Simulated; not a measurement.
# ZrTiSi4: one candidate of a structure search, part 2 of 2

Aim: relax a trial structure of ZrTiSi4 and see where it ends.

DFT PBE, scalar-relativistic, plane waves, PAW. Earlier steps stand in the parts before.

## 4. Full relaxation

File input.yaml:

```yaml
crystal:
  lattice:
    - [0.0, 4.24567912, 4.39558574]
    - [2.46388847, 0.0, 4.39558574]
    - [2.46388847, 4.24567912, 0.0]
  atoms:
    - { symbol: Zr, position: [0.75, 0.75, 0.75] }
    - { symbol: Ti, position: [0.5, 0.5, 0.5] }
    - { symbol: Si, position: [0.83743441, 0.16256559, 0.83743441] }
    - { symbol: Si, position: [0.16256559, 0.83743441, 0.16256559] }
    - { symbol: Si, position: [0.08743441, 0.41256559, 0.08743441] }
    - { symbol: Si, position: [0.41256559, 0.08743441, 0.41256559] }
basis:
  ecutwfc: 420
kpoints:
  mp_grid: { grid: [10, 10, 10] }
hamiltonian:
  xc: pbe
scf:
  occupations: { method: gaussian, width: 0.1 }
output:
  forces: true
  stress: true
  eigenvalues: true
  write_density: true
  write_potential: true
  elf: true
  volumetric_format: npy
relax:
  adjacent_minimum: "off"
  f_tol: 0.01
  max_steps: 80
  cell: { stress_tol: 0.05 }
```

Command:

```bash
> dft run input.yaml --threads 1 --pin off --max-ram 2560MiB --backend cpu --events-out ev --progress --plain --runs-dir out
```

The log of the run:

```text
Warning: RAYON_NUM_THREADS=1 ignored (pool sized by the plan → 1); use --threads N
Engine: dft, x86_64-unknown-linux-gnu
Pseudopotentials: kind: paw
Pseudopotential: Zr, paw, valence charge 12, recommended cutoff 420 eV (normal), Zr.paw
Pseudopotential: Ti, paw, valence charge 12, recommended cutoff 420 eV (normal), Ti.paw
Pseudopotential: Si, paw, valence charge 4, recommended cutoff 420 eV (normal), Si.paw
Functional definition: PBE
  parameter kappa = 0.804
  parameter beta = 0.06672455060314922
  exchange = pbe_x(kappa = kappa, mu = beta*pi^2/3)
  correlation = pbe_c(beta = beta)
Crystal: 6 atoms, lattice volume = 91.963 Å³
Basis set: ecut = 420 eV, 1809 PW (Γ), exchange–correlation on 90×72×72 points (8 copies of the dense FFT grid, shifted against one another)
Bands: 26, of which v1, the nominal top of the filled ones, is band 20 counted from 1 (19 counted from 0)
Symmetry: 4 space group operations
Space group: F222 (ITA 22), of the structure as read, at distance tolerance 4.5e-5 Å
k-points: 171 of 1000 (time reversal used)
Non-local potential: Zr, projectors of the file, l = 0: 3, l = 1: 2, l = 2: 2, l = 3: 2
Non-local potential: Ti, projectors of the file, l = 0: 3, l = 1: 2, l = 2: 3, l = 3: 1
Non-local potential: Si, projectors of the file, l = 0: 2, l = 1: 2, l = 2: 2
PAW form: soft (Blöchl's): semilocal exchange-correlation on the pseudo side does not see the compensation charge
PAW one-centre angular grid: Zr, 590 points (default); XC on 64 Gauss nodes
PAW one-centre angular grid: Ti, 590 points (default); XC on 64 Gauss nodes
PAW one-centre angular grid: Si, 110 points (default); XC on 64 Gauss nodes
Initial density: superposition of atomic densities (neutral atoms: chi_scale 0, normalization atom), corrected by the library's trained network
Initial wavefunctions: pseudopotential atomic-orbital guess
Functional: x = pbe(κ = 0.804, μ = 0.2195149727645171), c = pbe(β = 0.06672455060314922)
SCF iter   1: F=—  HF=-9229.900923 eV  |F-HF|=—  |Δ(HF+E_count)|=         —  Δρ=4.33e-3  dr2=2.68e-2  ethr=1.77e-3  ⟨swp⟩=6.1  Hψ=22200  notcnv=0  defer=1
preconditioner: auto → Kerker (q_TF=auto, 2.375 Å⁻¹)  [metal: Δε(μ)=0.013 eV  Ē_g=6.255 eV  σ=0.100 eV  W_gap=0.07  n_scr=16 (ndim 8)  ℏωp=19.0 eV  f_vac=0.000  D(μ)=2.03/eV (n_scr^D=12)]
SCF iter   2: F=—  HF=-9229.899321 eV  |F-HF|=—  |Δ(HF+E_count)|=   1.60e-3  Δρ=2.22e-3  dr2=6.60e-3  ethr=6.69e-5  ⟨swp⟩=1.0  Hψ=5814  notcnv=0  defer=1
SCF iter   3: F=—  HF=-9229.898803 eV  |F-HF|=—  |Δ(HF+E_count)|=   5.18e-4  Δρ=4.10e-4  dr2=2.26e-4  ethr=1.65e-5  ⟨swp⟩=2.6  Hψ=5761  notcnv=0  defer=1
SCF iter   4: F=—  HF=-9229.898768 eV  |F-HF|=—  |Δ(HF+E_count)|=   3.48e-5  Δρ=7.50e-5  dr2=4.60e-6  ethr=5.65e-7  ⟨swp⟩=2.2  Hψ=6179  notcnv=0  defer=1
SCF iter   5: F=—  HF=-9229.898768 eV  |F-HF|=—  |Δ(HF+E_count)|=   3.81e-7  Δρ=1.49e-5  dr2=1.89e-7  ethr=1.15e-8  ⟨swp⟩=2.2  Hψ=7159  notcnv=0  defer=1
SCF iter   6: F=-9229.898768 eV  HF=-9229.898768 eV  |F-HF|=8.37e-10  |Δ(HF+E_count)|=   3.26e-9  Δρ=1.66e-6  dr2=2.16e-9  ethr=2.50e-10  ⟨swp⟩=11.5  Hψ=29198  notcnv=0
SCF 1 converged in 6 iterations: F = -9229.898768 eV  dr2 = 2.16e-9
relax step   1: F+E_penalty+E_count = -9229.89876797 eV  Δ(F+E_penalty+E_count) = +0.000e0 eV  max|allowed force component| = 2.916e-1 eV/Å  Δτ_max = 0.0000 Å  P = +1.455 GPa  Ω = 91.963 Å³  (6 SCF iters, dr2 threshold 1.00e-7 eV, accepted)
Crystal: 6 atoms, lattice volume = 93.694 Å³
Basis set: ecut = 420 eV, 1857 PW (Γ), exchange–correlation on 90×72×72 points (8 copies of the dense FFT grid, shifted against one another)
Initial density: handed on by an earlier stage of this run
Initial wavefunctions: those handed on with the density
iter 1 solved again at ethr=2.42e-5 eV; its pass at ethr=3.10e-3 eV (dr2=9.67e-3 eV) is discarded
SCF iter   1: F=—  HF=-9229.915339 eV  |F-HF|=—  |Δ(HF+E_count)|=         —  Δρ=2.19e-3  dr2=9.53e-3  ethr=2.42e-5  ⟨swp⟩=1.0  Hψ=24422  notcnv=0
preconditioner: auto → Kerker (q_TF=auto, 2.367 Å⁻¹)  [metal: Δε(μ)=0.005 eV  Ē_g=6.189 eV  σ=0.100 eV  W_gap=0.03  n_scr=16 (ndim 8)  ℏωp=18.8 eV  f_vac=0.000  D(μ)=2.05/eV (n_scr^D=12)]
SCF iter   2: F=—  HF=-9229.913741 eV  |F-HF|=—  |Δ(HF+E_count)|=   1.60e-3  Δρ=1.23e-3  dr2=2.81e-3  ethr=2.38e-5  ⟨swp⟩=1.0  Hψ=4458  notcnv=0
SCF iter   3: F=—  HF=-9229.913035 eV  |F-HF|=—  |Δ(HF+E_count)|=   7.06e-4  Δρ=1.85e-4  dr2=4.12e-5  ethr=7.03e-6  ⟨swp⟩=2.0  Hψ=5938  notcnv=0
SCF iter   4: F=—  HF=-9229.913027 eV  |F-HF|=—  |Δ(HF+E_count)|=   7.60e-6  Δρ=3.94e-5  dr2=1.37e-6  ethr=1.03e-7  ⟨swp⟩=2.1  Hψ=6350  notcnv=0
iter 5 did not close the SCF: its close was put off for the readings that it lacked (scf_convergence_deferred on its scf_iter line)
SCF iter   5: F=-9229.913027 eV  HF=-9229.913027 eV  |F-HF|=2.80e-8  |Δ(HF+E_count)|=   1.32e-7  Δρ=8.22e-6  dr2=6.48e-8  ethr=3.42e-9  ⟨swp⟩=2.0  Hψ=7542  notcnv=0
SCF iter   6: F=-9229.913027 eV  HF=-9229.913027 eV  |F-HF|=5.60e-10  |Δ(HF+E_count)|=   5.75e-9  Δρ=1.35e-6  dr2=1.71e-9  ethr=1.62e-10  ⟨swp⟩=5.5  Hψ=26462  notcnv=0
the search or the solves at the SCF's close seem to have found levels that the self-consistency loop had missed (the run counts 1). By its estimate they hold under 1e-12 electrons; where the run keeps them, the occupations were computed again with them
SCF 2 converged in 6 iterations: F = -9229.913027 eV  dr2 = 1.71e-9
relax step   2: F+E_penalty+E_count = -9229.91302712 eV  Δ(F+E_penalty+E_count) = -1.426e-2 eV  max|allowed force component| = 1.165e-1 eV/Å  Δτ_max = 0.0371 Å  P = -0.939 GPa  Ω = 93.694 Å³  energy of the carried Pulay correction = -3.175e-4 eV  (6 SCF iters, dr2 threshold 6.00e-7 eV, accepted)
Crystal: 6 atoms, lattice volume = 93.195 Å³
Basis set: ecut = 420 eV, 1837 PW (Γ), exchange–correlation on 90×72×72 points (8 copies of the dense FFT grid, shifted against one another)
iter 1 solved again at ethr=2.10e-6 eV; its pass at ethr=3.10e-3 eV (dr2=8.40e-4 eV) is discarded
SCF iter   1: F=—  HF=-9229.920219 eV  |F-HF|=—  |Δ(HF+E_count)|=         —  Δρ=8.60e-4  dr2=9.87e-4  ethr=2.10e-6  ⟨swp⟩=2.0  Hψ=23311  notcnv=0
preconditioner: auto → Kerker (q_TF=auto, 2.370 Å⁻¹)  [metal: Δε(μ)=0.013 eV  Ē_g=6.205 eV  σ=0.100 eV  W_gap=0.08  n_scr=16 (ndim 8)  ℏωp=18.8 eV  f_vac=0.000  D(μ)=2.11/eV (n_scr^D=12)]
SCF iter   2: F=—  HF=-9229.920004 eV  |F-HF|=—  |Δ(HF+E_count)|=   2.15e-4  Δρ=4.84e-4  dr2=3.23e-4  ethr=2.10e-6  ⟨swp⟩=1.0  Hψ=4447  notcnv=0
SCF iter   3: F=—  HF=-9229.919900 eV  |F-HF|=—  |Δ(HF+E_count)|=   1.04e-4  Δρ=6.03e-5  dr2=3.48e-6  ethr=8.08e-7  ⟨swp⟩=2.2  Hψ=6271  notcnv=0
iter 4 did not close the SCF: its close was put off for the readings that it lacked (scf_convergence_deferred on its scf_iter line)
SCF iter   4: F=-9229.919900 eV  HF=-9229.919900 eV  |F-HF|=7.24e-9  |Δ(HF+E_count)|=   7.24e-7  Δρ=1.18e-5  dr2=8.69e-8  ethr=8.70e-9  ⟨swp⟩=2.1  Hψ=6546  notcnv=0
iter 5 did not close the SCF: its close was put off for the readings that it lacked (scf_convergence_deferred on its scf_iter line)
SCF iter   5: F=-9229.919900 eV  HF=-9229.919900 eV  |F-HF|=7.73e-10  |Δ(HF+E_count)|=   4.97e-9  Δρ=1.51e-6  dr2=1.89e-9  ethr=2.17e-10  ⟨swp⟩=2.5  Hψ=7305  notcnv=0
SCF iter   6: F=-9229.919900 eV  HF=-9229.919900 eV  |F-HF|=2.18e-11  |Δ(HF+E_count)|=  2.93e-10  Δρ=2.74e-7  dr2=5.99e-11  ethr=4.72e-12  ⟨swp⟩=4.1  Hψ=22645  notcnv=0
SCF 3 converged in 6 iterations: F = -9229.919900 eV  dr2 = 5.99e-11
relax step   3: F+E_penalty+E_count = -9229.91989958 eV  Δ(F+E_penalty+E_count) = -6.872e-3 eV  max|allowed force component| = 6.476e-2 eV/Å  Δτ_max = 0.0054 Å  P = -0.273 GPa  Ω = 93.195 Å³  energy of the carried Pulay correction = -2.265e-4 eV  (6 SCF iters, dr2 threshold 6.00e-7 eV, accepted)
[... 13 lines left out ...]
relax step   4: F+E_penalty+E_count = -9229.92164840 eV  Δ(F+E_penalty+E_count) = -1.749e-3 eV  max|allowed force component| = 2.827e-2 eV/Å  Δτ_max = 0.0076 Å  P = +0.091 GPa  Ω = 92.930 Å³  energy of the carried Pulay correction = -1.780e-4 eV  (6 SCF iters, dr2 threshold 6.00e-7 eV, accepted)
[... 11 lines left out ...]
relax step   5: F+E_penalty+E_count = -9229.92193528 eV  Δ(F+E_penalty+E_count) = -2.869e-4 eV  max|allowed force component| = 2.621e-3 eV/Å  Δτ_max = 0.0053 Å  P = +0.041 GPa  Ω = 92.980 Å³  energy of the carried Pulay correction = -1.871e-4 eV  (6 SCF iters, accepted)
[... 12 lines left out ...]
relax step   6: F+E_penalty+E_count = -9229.92193890 eV  Δ(F+E_penalty+E_count) = -3.619e-6 eV  max|allowed force component| = 9.764e-4 eV/Å  Δτ_max = 0.0006 Å  P = -0.005 GPa  Ω = 93.007 Å³  energy of the carried Pulay correction = -1.922e-4 eV  (6 SCF iters, accepted)
Initial wavefunctions: pseudopotential atomic-orbital guess (no wavefunctions were taken with the density)
iter 1 solved again at ethr=2.45e-7 eV; its pass at ethr=3.10e-3 eV (dr2=9.79e-5 eV) is discarded
SCF iter   1: F=—  HF=-9229.922136 eV  |F-HF|=—  |Δ(HF+E_count)|=         —  Δρ=5.41e-5  dr2=6.73e-8  ethr=2.45e-7  ⟨swp⟩=2.6  Hψ=32220  notcnv=0
eigensolver tolerance schedule: the retry pair's looser diagonalisation over-reported the residual by 1453.91 of it (diagonalisation noise at 0.13 of the residual, at the tolerance the schedule requests for it); recorded, not acted on — ethr = c·dr2/N_el stays at c = 1.0e-1
SCF iter   2: F=—  HF=-9229.922139 eV  |F-HF|=—  |Δ(HF+E_count)|=   3.31e-6  Δρ=2.74e-5  dr2=1.70e-8  ethr=1.68e-10  ⟨swp⟩=2.2  Hψ=7618  notcnv=0
SCF iter   3: F=—  HF=-9229.922141 eV  |F-HF|=—  |Δ(HF+E_count)|=   1.61e-6  Δρ=5.88e-7  dr2=1.61e-10  ethr=4.26e-11  ⟨swp⟩=2.0  Hψ=7706  notcnv=0
iter 4 did not close the SCF: its close was put off for the readings that it lacked (scf_convergence_deferred on its scf_iter line)
SCF iter   4: F=-9229.922141 eV  HF=-9229.922141 eV  |F-HF|=1.27e-11  |Δ(HF+E_count)|=  3.13e-10  Δρ=1.69e-7  dr2=2.27e-11  ethr=1.00e-12  ⟨swp⟩=1.0  Hψ=4446  notcnv=0
iter 5 did not close the SCF: its close was put off for the readings that it lacked (scf_convergence_deferred on its scf_iter line)
SCF iter   5: F=-9229.922141 eV  HF=-9229.922141 eV  |F-HF|=1.82e-12  |Δ(HF+E_count)|=  1.82e-12  Δρ=1.51e-8  dr2=3.18e-13  ethr=1.00e-12  ⟨swp⟩=1.0  Hψ=4446  notcnv=0
iter 6 did not close the SCF: its close was put off for the readings that it lacked (scf_convergence_deferred on its scf_iter line)
SCF iter   6: F=-9229.922141 eV  HF=-9229.922141 eV  |F-HF|=3.64e-12  |Δ(HF+E_count)|=  3.64e-12  Δρ=4.21e-9  dr2=1.95e-14  ethr=1.00e-12  ⟨swp⟩=1.0  Hψ=4446  notcnv=0
iter 7 did not close the SCF: its close was put off for the readings that it lacked (scf_convergence_deferred on its scf_iter line)
SCF iter   7: F=-9229.922141 eV  HF=-9229.922141 eV  |F-HF|=1.82e-12  |Δ(HF+E_count)|=  3.64e-12  Δρ=9.33e-10  dr2=6.91e-16  ethr=1.00e-12  ⟨swp⟩=1.0  Hψ=4446  notcnv=0
SCF iter   8: F=-9229.922141 eV  HF=-9229.922141 eV  |F-HF|=1.82e-12  |Δ(HF+E_count)|=  1.82e-12  Δρ=1.77e-10  dr2=3.54e-17  ethr=1.00e-12  ⟨swp⟩=2.0  Hψ=12847  notcnv=0
SCF 7 converged in 8 iterations: F = -9229.922141 eV  dr2 = 3.54e-17
relax step   7: F+E_penalty+E_count = -9229.92214089 eV  Δ(F+E_penalty+E_count) = -2.020e-4 eV  max|allowed force component| = 1.013e-3 eV/Å  Δτ_max = 0.0000 Å  P = -0.003 GPa  Ω = 93.007 Å³  stress off target by 3.00e-2 GPa  SCF on the basis re-selected at this cell (its energy is not comparable with the rows above)  (8 SCF iters)
basis re-selected at this cell: Δ(F+E_penalty+E_count) = -2.020e-4 eV, ΔP = +0.002 GPa vs the last step (what re-selecting the basis moved, of the pressure what is left beyond the Pulay correction that the steps carried, after the strain that the cell walked since its last selection, with what the two solves' SCF thresholds leave and, on support functions, any second-order correction that the steps lacked; it is no measure of the basis error at this ecutwfc). This SCF's stress stands 3.00e-2 GPa from its target on what of the cell is left free (relax.cell.stress_tol is 5.00e-2 GPa) and its largest allowed force component is 1.01e-3 eV/Å (relax.f_tol is 1.00e-2 eV/Å): within both
SCF converged after 8 iterations
Free energy (F): -9229.922141 eV
Harris-Foulkes:  -9229.922141 eV  (|F-HF|=1.82e-12)
Internal energy: -9229.911256 eV  (E = F + TS)
E sigma→0 (E₀):  -9229.916699 eV
Entropy (-TS):   -0.010885 eV (-1.814 meV/atom)
Fermi energy:    12.172266 eV
--- Per-component energies (eV) ---
  E_band       = -172.603840
  E_kinetic    = 775.603660
  E_local      = -1777.460249  (includes V_loc(G=0)·N_el)
  E_nonlocal   = 188.599471
  E_hartree    = 704.492415
  E_xc         = -485.938291
  E_vxc        = -508.140814  (∫ρ·V_xc dr)
  E_paw        = -6051.703456  (= ΣΔE_a)
  E_vpaw       = -260.190923  (= ΣTr[D̂ρ^β])
  E_aug_tail   = 0.000185  (compensation charges beyond the density's cutoff)
  E_ewald      = -2583.504991
  E_smearing   = -0.010885  (= −TS)
  E_closure    = -0.000000  (closes the sum)
  Σ components = -9229.922141   (vs F -9229.922141, Δ=0.00e0)
--- Forces (eV/Å), atoms counted from 1 ---
  atom   1  Zr     0.00000000     0.00000000     0.00000000
  atom   2  Ti     0.00000000     0.00000000     0.00000000
  atom   3  Si     0.00000000    -0.00101329    -0.00000000
  atom   4  Si     0.00000000     0.00101329    -0.00000000
  atom   5  Si    -0.00000000    -0.00040127     0.00000000
  atom   6  Si     0.00000000     0.00040127     0.00000000
  max |Σ_I F_I| component: 4.16e-17 eV/Å
--- Stress (GPa, compression-positive) ---
       -0.012855       0.000000       0.000000
        0.000000       0.029971       0.000000
        0.000000       0.000000      -0.027359
  P = ⅓ Tr σ = -0.0034 GPa (-0.034 kbar)
--- Band table (eV; the first three rows and the last of 171) ---
  k-point 0: bands = ["-44.2961", "-35.6445", "-20.5957", "-20.5812", "-20.5769", "-13.8606", "-13.8345", "-13.8189", "0.2595", "5.5620", "6.2616", "7.1321", "7.2071", "8.2238", "8.6126", "9.9601", "10.0763", "10.2511", "10.7445", "11.2962", "11.3072", "14.4655", "15.0768", "15.0889", "15.4858", "15.8845"]
  k-point 1: bands = ["-44.2961", "-35.6444", "-20.5958", "-20.5813", "-20.5772", "-13.8614", "-13.8362", "-13.8196", "0.3627", "5.4665", "5.9003", "6.8963", "7.4807", "8.4551", "8.8099", "9.6607", "10.1412", "10.4154", "10.8561", "11.2477", "11.3070", "14.3719", "14.9679", "15.1719", "15.4761", "16.0284"]
  k-point 2: bands = ["-44.2961", "-35.6443", "-20.5960", "-20.5815", "-20.5778", "-13.8634", "-13.8407", "-13.8211", "0.6642", "5.1612", "5.2702", "6.7383", "7.6458", "8.5256", "9.2871", "9.5221", "10.3118", "10.5373", "11.0709", "11.3134", "11.4596", "14.0593", "14.7689", "15.0798", "15.3522", "15.5617"]
  k-point 170: bands = ["-44.2960", "-35.6442", "-20.5953", "-20.5827", "-20.5778", "-13.8806", "-13.8379", "-13.8182", "2.0177", "2.1837", "7.0244", "7.2214", "7.5090", "7.5621", "9.3485", "9.4008", "10.6970", "10.8905", "11.2952", "11.5354", "12.8811", "12.9695", "15.1969", "15.2496", "15.2694", "15.4194"]
--- Relaxed structure (6 steps of the walk, 6 accepted, 1 SCFs on fresh bases) ---
  F+E_penalty+E_count = -9229.92214089 eV   max|allowed force component| = 1.013e-3 eV/Å   (the final SCF, on the basis selected at the relaxed cell)
  cell:  # Å, volume = 93.0071 Å³
    - [0.0, 4.25620334374222, 4.395734254850506]
    - [2.4856066266163146, 0.0, 4.395734254850506]
    - [2.4856066266163146, 4.25620334374222, 0.0]
  atoms:
    - { symbol: Zr, position: [0.7499999999999999, 0.7499999999999999, 0.7500000000000001] }
    - { symbol: Ti, position: [0.49999999999999994, 0.49999999999999994, 0.5] }
    - { symbol: Si, position: [0.8434449921510085, 0.1565550078489914, 0.8434449921510083] }
    - { symbol: Si, position: [0.15655500784899162, 0.8434449921510083, 0.1565550078489915] }
    - { symbol: Si, position: [0.08971319837870076, 0.41028680162129916, 0.08971319837870081] }
    - { symbol: Si, position: [0.41028680162129916, 0.08971319837870076, 0.41028680162129927] }
```

Wall time 5.3 min (1 thread of Intel Xeon Platinum 8259CL at 2.50GHz (Skylake/Cascade Lake), shared host); peak memory 0.72 GiB.

Step by step:

| step | E - E(step 1) (eV/cell) | largest force component (eV/Å) | pressure (GPa) | volume (Å³) |
| --- | --- | --- | --- | --- |
| 1 | 0.0000 | 0.2916 | 1.45 | 91.96 |
| 2 | -0.0143 | 0.1165 | -0.94 | 93.69 |
| 3 | -0.0211 | 0.0648 | -0.27 | 93.19 |
| 4 | -0.0229 | 0.0283 | 0.09 | 92.93 |
| 5 | -0.0232 | 0.0026 | 0.04 | 92.98 |
| 6 | -0.0232 | 0.0010 | -0.01 | 93.01 |
| 7 | -0.0234 | 0.0010 | 0.00 | 93.01 |

Step 1 is the start. Step 7 repeats the geometry before it on a plane-wave basis chosen anew for that cell, so its energy need not be comparable with the rows above.

Lengths and angles in the start's conventional setting:

|  | before | after | change |
| --- | --- | --- | --- |
| a (Å) | 4.928 | 4.971 | +0.9 % |
| b (Å) | 8.491 | 8.512 | +0.2 % |
| c (Å) | 8.791 | 8.791 | 0.0 % |
| volume (Å³/atom) | 15.33 | 15.50 | +1.1 % |
| shortest distance (Å) | 2.599 | 2.588 | -0.4 % |
| space group (0.01 Å) | F222 | F222 | same |

The run keeps the 4 symmetry operations of the start, so it could not have lowered the symmetry.

The maps below are laid out on this run's own conventional cell (a, b, c = 4.971, 8.512, 8.791 Å).

Density in a lattice plane of the grid's cell (edges 8.51 and 8.79 Å, at 0.000 of the third edge), which holds Ti and Si.

Values in e/Å³, 12 rows by 12 columns:
```
 0.18  0.33  0.42  0.32  0.18  0.38  1.85  0.38  0.18  0.32  0.42  0.33
 0.14  0.22  0.28  0.22  0.20  0.23  0.23  0.23  0.20  0.22  0.28  0.22
 0.23  0.26  0.26  0.26  0.26  0.26  0.23  0.26  0.26  0.26  0.26  0.26
 0.23  0.23  0.20  0.22  0.28  0.22  0.14  0.22  0.28  0.22  0.20  0.23
 1.85  0.38  0.18  0.32  0.42  0.33  0.18  0.33  0.42  0.32  0.18  0.38
10.11  2.08  0.20  0.39  0.06  0.31  0.29  0.31  0.06  0.39  0.20  2.08
 1.85  0.38  0.18  0.32  0.42  0.33  0.18  0.33  0.42  0.32  0.18  0.38
 0.23  0.23  0.20  0.22  0.28  0.22  0.14  0.22  0.28  0.22  0.20  0.23
 0.23  0.26  0.26  0.26  0.26  0.26  0.23  0.26  0.26  0.26  0.26  0.26
 0.14  0.22  0.28  0.22  0.20  0.23  0.23  0.23  0.20  0.22  0.28  0.22
 0.18  0.33  0.42  0.32  0.18  0.38  1.85  0.38  0.18  0.32  0.42  0.33
 0.29  0.31  0.06  0.39  0.20  2.08 10.11  2.08  0.20  0.39  0.06  0.31
```
Columns run along the first of these edges and rows up along the second, over one cell in 12 and 12 even steps from the bottom left corner. Atoms in the plane (fractional): Ti at (0.00, 0.50), Ti at (0.50, 0.00), Si at (0.34, 0.50), Si at (0.84, 0.00), Si at (0.16, 0.00), Si at (0.66, 0.50).

ELF in the same plane.

Ten even steps from '0' (0.00) to '9' (0.75):
```
576457984148684148975467
247999865312321356899974
125886435653335653468852
235652124787678742125653
667742124776667742124776
678742125653235652124787
335653468852125886435653
321356899974247999865312
684148975467576457984148
056149947458785474994165
684148975467576457984148
321356899974247999865312
335653468852125886435653
678742125653235652124787
667742124776667742124776
235652124787678742125653
125886435653335653468852
247999865312321356899974
576457984148684148975467
785474994165056149947458
```
Columns run along the first of these edges and rows up along the second, over one cell in 24 and 20 even steps from the bottom left corner. Atoms in the plane (fractional): Ti at (0.00, 0.50), Ti at (0.50, 0.00), Si at (0.34, 0.50), Si at (0.84, 0.00), Si at (0.16, 0.00), Si at (0.66, 0.50).

Both are smooth fields of the valence electrons: close to the nuclei they are not physical.

The highest ELF values outside the cores: 0.80 beside Si, off the lines to its neighbours, 1.0 Å from Si; 0.77 on the Si–Si line, 1.0 Å from Si.

## 5. Summary of results

This closing draws on all 2 parts. Changes of volume or cell count from the first structure of part 1.

| quantity | value |
| --- | --- |
| symmetry at the end (tolerance 0.05 Å) | space group F222 (No. 22) |
| conventional cell | a = 4.971 Å, b = 8.512 Å, c = 8.791 Å, α = 90.00°, β = 90.00°, γ = 90.00° |
| volume | 15.50 Å³/atom |
| energy over the elements | -0.53 eV/atom |
| gap on the mesh | none (metal) |

What this shows: The space group F222 (No. 22) is kept, and the volume per atom grows by 1.1 % from the first guess. A negative formation energy is needed for stability but isn't enough; other structures and compounds were not set against it here. No finished test with a distortion of lower symmetry is shown, so the end may be a saddle point. Other magnetic orders were not searched.
